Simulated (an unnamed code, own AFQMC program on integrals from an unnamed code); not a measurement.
# The oxygen atom (triplet): quantum Monte Carlo beside coupled cluster, cc-pVQZ

Aim: compute the oxygen atom (triplet) with auxiliary-field quantum Monte Carlo on the same integrals as coupled cluster, and set the energies side by side.

Program: unnamed code, Gaussian basis, and an in-house AFQMC program on its integrals; all values are calculated. Level of theory: cc-pVQZ, frozen cores. These are calculated values, not measurements.

The runs, in order: PBE (unrestricted); r2SCAN (unrestricted); PBE0 (unrestricted); B3LYP (unrestricted); wB97M-V (unrestricted); B2PLYP (unrestricted); CCSD(T) on UHF; CCSDT(Q) on UHF; Phaseless AFQMC, CISD trial on UHF; Phaseless AFQMC, single-determinant trial on UHF; Free-projection AFQMC, CISD trial on UHF.

## Step 1: The atom

A free atom, in its lowest state of this spin that the program finds.

1 atom, charge 0, spin multiplicity 3.

## Step 2: PBE (unrestricted)

in.yaml

```yaml
crystal:
  periodic: [false, false, false]
  atoms:
    - {symbol: O, position_ang: [0.000000, 0.000000, 0.000000]}
basis:
  gaussian: {orbitals: cc-pVQZ}
magnetization: {spin_polarized: true, initial_magnetization: 2}
hamiltonian: {xc: {name: PBE}}
output: {orbitals: {seedname: orbitals}}
```

Launch:

```sh
$ dft run in.yaml --threads 1 --pin off --events-out ev --progress --plain --max-ram 8192MiB --backend cpu
```

Output:

```text
Functional definition: PBE
  name "PBE"
  cite "Perdew, Burke & Ernzerhof, Phys. Rev. Lett. 77, 3865 (1996) doi:10.1103/PhysRevLett.77.3865"
  parent pbe
  parameter kappa = 0.804
  parameter beta = 0.06672455060314922
  exchange = pbe_x(kappa = kappa, mu = beta*pi^2/3)
  correlation = pbe_c(beta = beta)
192 factors; their error is unknown
mean field evaluation 1: about -2040.8741 eV, gradient 1.1e1 eV
mean field evaluation 2: about -2040.8895 eV, gradient 9.5e0 eV
mean field evaluation 4: about -2041.1763 eV, gradient 3.6e-2 eV
mean field evaluation 8: about -2041.1713 eV, gradient 7.8e-4 eV
mean field evaluation 16: about -2041.1713 eV, gradient 5.0e-6 eV
mean field -2041.17127325 eV, -75.0116607365 hartree, gradient 7.7e-5 eV, S^2 2.002808; 2 other end points of the search recorded, 0 dependent functions left out
reference -2041.17128650 eV, -75.0116612233 hartree; 5, 3 occupied and 50, 52 virtual orbitals, 192 factors
Total energy: -2041.17128650 eV, -75.0116612233 hartree
```

Run time: 0.51 s. Hardware: 1 thread of AMD EPYC 7R13 (Zen 3), shared host.

From the report: ⟨S²⟩ of the determinant 2.003 (pure triplet: 2.00).

## Step 3: r2SCAN (unrestricted)

in.yaml: that of step 2 with these lines changed.

```diff
@@ -7,3 +7,2 @@
 magnetization: {spin_polarized: true, initial_magnetization: 2}
-hamiltonian: {xc: {name: PBE}}
-output: {orbitals: {seedname: orbitals}}
+hamiltonian: {xc: {name: r2SCAN}}
```

Same command.

Output:

```text
Functional definition: r2SCAN
  name "r2SCAN"
  cite "Furness, Kaplan, Ning, Perdew & Sun, J. Phys. Chem. Lett. 11, 8208 (2020) doi:10.1021/acs.jpclett.0c02405"
  cite "Furness, Kaplan, Ning, Perdew & Sun, J. Phys. Chem. Lett. 11, 9248 (2020) doi:10.1021/acs.jpclett.0c03077"
  parent r2scan
  parameter k0 = 0.174
  parameter k1 = 0.065
  parameter a1 = 4.9479
  exchange = r2scan_x(k0 = k0, k1 = k1, a1 = a1)
  correlation = r2scan_c
192 factors; their error is unknown
mean field evaluation 1: about -2042.2552 eV, gradient 1.0e1 eV
mean field evaluation 2: about -2042.3877 eV, gradient 6.3e0 eV
mean field evaluation 4: about -2042.5070 eV, gradient 5.4e-2 eV
mean field evaluation 8: about -2042.5041 eV, gradient 2.8e-3 eV
mean field -2042.50411553 eV, -75.0606417867 hartree, gradient 5.3e-5 eV, S^2 2.005022; 0 other end points of the search recorded, 0 dependent functions left out
reference -2042.50411885 eV, -75.0606419085 hartree; 5, 3 occupied and 50, 52 virtual orbitals, 192 factors
Total energy: -2042.50411885 eV, -75.0606419085 hartree
```

It took 0.52 s on 1 thread of AMD EPYC 7R13 (Zen 3), shared host.

From the report: ⟨S²⟩ of the determinant 2.005 (pure triplet: 2.00).

## Step 4: PBE0 (unrestricted)

in.yaml: that of step 3 with these lines changed.

```diff
@@ -7,2 +7,3 @@
 magnetization: {spin_polarized: true, initial_magnetization: 2}
-hamiltonian: {xc: {name: r2SCAN}}
+hamiltonian: {xc: {name: PBE0}}
+output: {orbitals: {seedname: orbitals}}
```

Launched as before.

Output:

```text
Functional definition: PBE0
  name "PBE0"
  cite "Adamo & Barone, J. Chem. Phys. 110, 6158 (1999) doi:10.1063/1.478522"
  cite "Perdew, Burke & Ernzerhof, Phys. Rev. Lett. 77, 3865 (1996) doi:10.1103/PhysRevLett.77.3865"
  parent pbe
  parameter a = 0.25
  parameter kappa = 0.804
  parameter beta = 0.06672455060314922
  exchange = (1 - a)*pbe_x(kappa = kappa, mu = beta*pi^2/3) + a*exact_x
  correlation = pbe_c(beta = beta)
192 factors; their error is unknown
mean field evaluation 1: about -2041.2500 eV, gradient 8.2e0 eV
mean field evaluation 2: about -2041.3689 eV, gradient 3.7e0 eV
mean field evaluation 4: about -2041.4121 eV, gradient 5.8e-2 eV
mean field evaluation 8: about -2041.4095 eV, gradient 1.8e-3 eV
mean field -2041.40950721 eV, -75.0204156730 hartree, gradient 9.0e-6 eV, S^2 2.003544; 0 other end points of the search recorded, 0 dependent functions left out
reference -2041.40951675 eV, -75.0204160234 hartree; 5, 3 occupied and 50, 52 virtual orbitals, 192 factors
Total energy: -2041.40951675 eV, -75.0204160234 hartree
```

Run time: 0.24 s. Hardware: 1 thread of AMD EPYC 7R13 (Zen 3), shared host.

From the report: ⟨S²⟩ of the determinant 2.004 (pure triplet: 2.00).

## Step 5: B3LYP (unrestricted)

in.yaml: that of step 4 with these lines changed.

```diff
@@ -7,3 +7,2 @@
 magnetization: {spin_polarized: true, initial_magnetization: 2}
-hamiltonian: {xc: {name: PBE0}}
-output: {orbitals: {seedname: orbitals}}
+hamiltonian: {xc: {name: B3LYP}}
```

The command is unchanged.

Output:

```text
Functional definition: B3LYP
  name "B3LYP"
  cite "Stephens, Devlin, Chabalowski & Frisch, J. Phys. Chem. 98, 11623 (1994) doi:10.1021/j100096a001"
  cite "Becke, Phys. Rev. A 38, 3098 (1988) doi:10.1103/PhysRevA.38.3098"
  cite "Lee, Yang & Parr, Phys. Rev. B 37, 785 (1988) doi:10.1103/PhysRevB.37.785"
  cite "Vosko, Wilk & Nusair, Can. J. Phys. 58, 1200 (1980) doi:10.1139/p80-159"
  parameter a0 = 0.2
  parameter ax = 0.72
  parameter ac = 0.81
  exchange = (1 - a0 - ax)*slater_x + ax*b88_x + a0*exact_x
  correlation = (1 - ac)*vwn_rpa_c + ac*lyp_c
192 factors; their error is unknown
mean field evaluation 1: about -2043.3437 eV, gradient 8.6e0 eV
mean field evaluation 2: about -2043.4418 eV, gradient 5.3e0 eV
mean field evaluation 4: about -2043.5291 eV, gradient 4.8e-2 eV
mean field evaluation 8: about -2043.5260 eV, gradient 1.3e-3 eV
mean field -2043.52595219 eV, -75.0981935913 hartree, gradient 4.6e-6 eV, S^2 2.003423; 0 other end points of the search recorded, 0 dependent functions left out
reference -2043.52606082 eV, -75.0981975834 hartree; 5, 3 occupied and 50, 52 virtual orbitals, 192 factors
Total energy: -2043.52606082 eV, -75.0981975834 hartree
```

Wall time 0.24 s (1 thread of AMD EPYC 7R13 (Zen 3), shared host).

From the report: ⟨S²⟩ of the determinant 2.003 (pure triplet: 2.00).

## Step 6: wB97M-V (unrestricted)

in.yaml: that of step 5 with these lines changed.

```diff
@@ -7,2 +7,3 @@
 magnetization: {spin_polarized: true, initial_magnetization: 2}
-hamiltonian: {xc: {name: B3LYP}}
+hamiltonian: {xc: {name: wB97M-V}}
+output: {orbitals: {seedname: orbitals}}
```

Launched as before.

Output, cut to the lines that bear on the results:

```text
Functional definition: wB97M-V
  name "wB97M-V"
  cite "Mardirossian & Head-Gordon, J. Chem. Phys. 144, 214110 (2016) doi:10.1063/1.4952647"
  cite "Becke, J. Chem. Phys. 107, 8554 (1997) doi:10.1063/1.475007"
  cite "Vydrov & Van Voorhis, J. Chem. Phys. 133, 244103 (2010) doi:10.1063/1.3521275"
  # Of w^i u^j: cxij and so on, Table III.
[...]
  gx(w, u) = 1 - cx + cx01*u + cx10*w
  gss(w, u) = css00 + css04*u^4 + css10*w + css20*w^2 + css43*w^4*u^3
  gos(w, u) = cos00 + cos10*w + (cos20 + cos21*u)*w^2 + (cos60 + cos61*u)*w^6
[...]
      + integral(e_c_pw_mod_opposite_spin*gos(b97_w_opposite, b97_u_opposite)) + vv10(b, c)
192 factors; their error is unknown
36 factors; integrals over basis functions are off by at most 1.4e-4 eV
[...]
mean field -2042.99732210 eV, -75.0787667938 hartree, gradient 2.4e-5 eV, S^2 2.003853; 0 other end points of the search recorded, 0 dependent functions left out
reference -2042.99733514 eV, -75.0787672730 hartree; 5, 3 occupied and 50, 52 virtual orbitals, 192 factors
Total energy: -2042.99733514 eV, -75.0787672730 hartree
```

Wall time 0.57 s (1 thread of AMD EPYC 7R13 (Zen 3), shared host).

From the report: ⟨S²⟩ of the determinant 2.004 (pure triplet: 2.00).

## Step 7: B2PLYP (unrestricted)

in.yaml

```yaml
crystal:
  periodic: [false, false, false]
  atoms:
    - {symbol: O, position_ang: [0.000000, 0.000000, 0.000000]}
basis:
  gaussian: {orbitals: cc-pVQZ}
magnetization: {spin_polarized: true, initial_magnetization: 2}
hamiltonian: {xc: {name: B2PLYP}}
correlation: {electrons: outside_noble_gas}
```

The command is unchanged.

Output, cut to the lines that bear on the results:

```text
Functional definition: B2PLYP
  name "B2PLYP"
  cite "Grimme, J. Chem. Phys. 124, 034108 (2006) doi:10.1063/1.2148954"
  cite "Becke, Phys. Rev. A 38, 3098 (1988) doi:10.1103/PhysRevA.38.3098"
  cite "Lee, Yang & Parr, Phys. Rev. B 37, 785 (1988) doi:10.1103/PhysRevB.37.785"
[...]
338 factors; integrals over basis functions are off by at most 9.7e-5 eV
[...]
mean field -2041.09632604 eV, -75.0089064773 hartree, gradient 1.5e-6 eV, S^2 2.004970; 0 other end points of the search recorded, 0 dependent functions left out
1 core orbitals not correlated: weight in the atoms' cores, before any rotation towards them, 1.000 or more for the frozen orbitals, at most 0.000 for the correlated occupied ones
reference -2041.09639318 eV, -75.0089089444 hartree; 4, 2 occupied and 50, 52 virtual orbitals, 338 factors
second order -4.97436284 eV of doubles, -0.00000000 eV of singles
Total energy: -2042.43947114 eV, -75.0582661494 hartree
```

Wall time 0.39 s (1 thread of AMD EPYC 7R13 (Zen 3), shared host).

From the report: ⟨S²⟩ of the determinant 2.005 (pure triplet: 2.00).

## Step 8: CCSD(T) on UHF

in.yaml

```yaml
crystal:
  periodic: [false, false, false]
  atoms:
    - {symbol: O, position_ang: [0.000000, 0.000000, 0.000000]}
basis:
  gaussian: {orbitals: cc-pVQZ}
magnetization: {spin_polarized: true, initial_magnetization: 2}
correlation: {method: ccsd_t, electrons: outside_noble_gas, hamiltonian_folder: ham}
```

Launch:

```sh
$ dft run in.yaml --threads 1 --pin off --events-out ev --progress --plain --max-ram 24576MiB --backend cuda --devices 0, --max-vram 18GiB
```

Output, cut to the lines that bear on the results:

```text
Functional definition: HF
  name "HF"
  cite "Fock, Z. Phys. 61, 126 (1930) doi:10.1007/BF01340294"
  parent pbe
[...]
338 factors; integrals over basis functions are off by at most 9.7e-5 eV
[...]
mean field -2035.88230384 eV, -74.8172946955 hartree, gradient 1.1e-6 eV, S^2 2.008514; 4 other end points of the search recorded, 0 dependent functions left out
1 core orbitals not correlated: weight in the atoms' cores, before any rotation towards them, 1.000 or more for the frozen orbitals, at most 0.000 for the correlated occupied ones
reference -2035.88230384 eV, -74.8172946955 hartree; 4, 2 occupied and 50, 52 virtual orbitals, 338 factors
second order -4.28830225 eV of doubles, -0.00000000 eV of singles
cycle   1  -4.59842237 eV  change   -3.1e-1 eV  update   2.7e-2
[...]
cycle   9  -4.69623426 eV  change   -1.4e-6 eV  update   9.4e-7
perturbative correction -0.10033971 eV, -0.0036874162 hartree
Total energy: -2040.67887780 eV, -74.9935655375 hartree
```

Run time: 6 s. Hardware: 1 × NVIDIA H100 80GB HBM3 with 1 thread of AMD EPYC 7R13 (Zen 3), shared host.

From the report: ⟨S²⟩ of the determinant 2.009 (pure triplet: 2.00); correlation -4.7966 eV; T1 0.006; largest double amplitude 0.04.

This run also writes the integrals to the folder ham.

(Continued in part 2 of 2.)
